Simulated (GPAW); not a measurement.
The system is As2S.

```xyz
6
Lattice="-3.5065 3.5065 2.4859 3.5065 -3.5065 2.4859 3.5065 3.5065 -2.4859" Properties=species:S:1:pos:R:3 pbc="T T T"
As   -1.7532    3.5065    1.8644
As    1.7532    3.5065    1.8644
As    0.0000    1.7532    0.6215
As    0.0000    5.2597    0.6215
S     3.5065    0.0000    1.2430
S     0.0000    0.0000    2.4859
```

The cell comes from a database or a generator and needn't be the stable form of this composition.

| Quantity | Value |
| --- | --- |
| Program | GPAW 26.7.0 |
| Task | relaxation of cell and atoms |
| Functional | PBEsol |
| Dispersion | D3 |
| Potentials or basis | PAW data sets generated in the run's folder for this functional |
| Cutoff | 600 eV |
| Basis | pw |
| k mesh | 5 × 5 × 5 |
| Occupations | fermi-dirac, width 0.05 eV |
| Spin | no spin polarisation |

At the start: pressure -4.6 GPa; volume 20.38 Å³/atom.

Problem. Where does the relaxation end?

Solution. Over 8 steps the energy falls by 17.3 meV/atom and the volume is 19.26 Å³/atom (-5.5 %); space group I4_1/amd (No. 141, to 0.05 Å).

The path:
| step | energy change (eV) | largest force (eV/Å) | pressure (GPa) | volume (Å³) |
| --- | --- | --- | --- | --- |
| 1 | 0.0000 | 0.0000 | -4.60 | 122.26 |
| 2 | -0.0141 | 0.0000 | -4.30 | 121.75 |
| 3 | -0.0989 | 0.0001 | 0.37 | 115.19 |
| 4 | -0.0997 | 0.0001 | 0.02 | 115.61 |
| 5 | -0.1000 | 0.0001 | -0.04 | 115.68 |
| 6 | -0.1022 | 0.0001 | -0.33 | 115.97 |
| 7 | -0.1034 | 0.0002 | -0.31 | 115.87 |
| 8 | -0.1038 | 0.0002 | -0.11 | 115.58 |

Final structure:
```
CELL_PARAMETERS angstrom
-3.42213 3.42213 2.46745
3.42213 -3.42213 2.46745
3.42213 3.42213 -2.46745
ATOMIC_POSITIONS crystal
As 0.87500 0.12499 0.25000
As 0.87500 0.62500 0.75000
As 0.37500 0.12500 0.25000
As 0.87501 0.12500 0.75000
S 0.25000 0.75000 0.50000
S 0.50000 0.50000 0.00000
```

Caveat: the real-space grid changes only in steps as the cell moves; pairwise dispersion overbinds metals, which lowers pressure and volume.

Cost: the PBEsol+D3 cell relaxation behind this (6 atoms in its input) took 4.8 min (wall time) on one thread of Arm Neoverse V1. The host was shared with other jobs, which can slow a run.
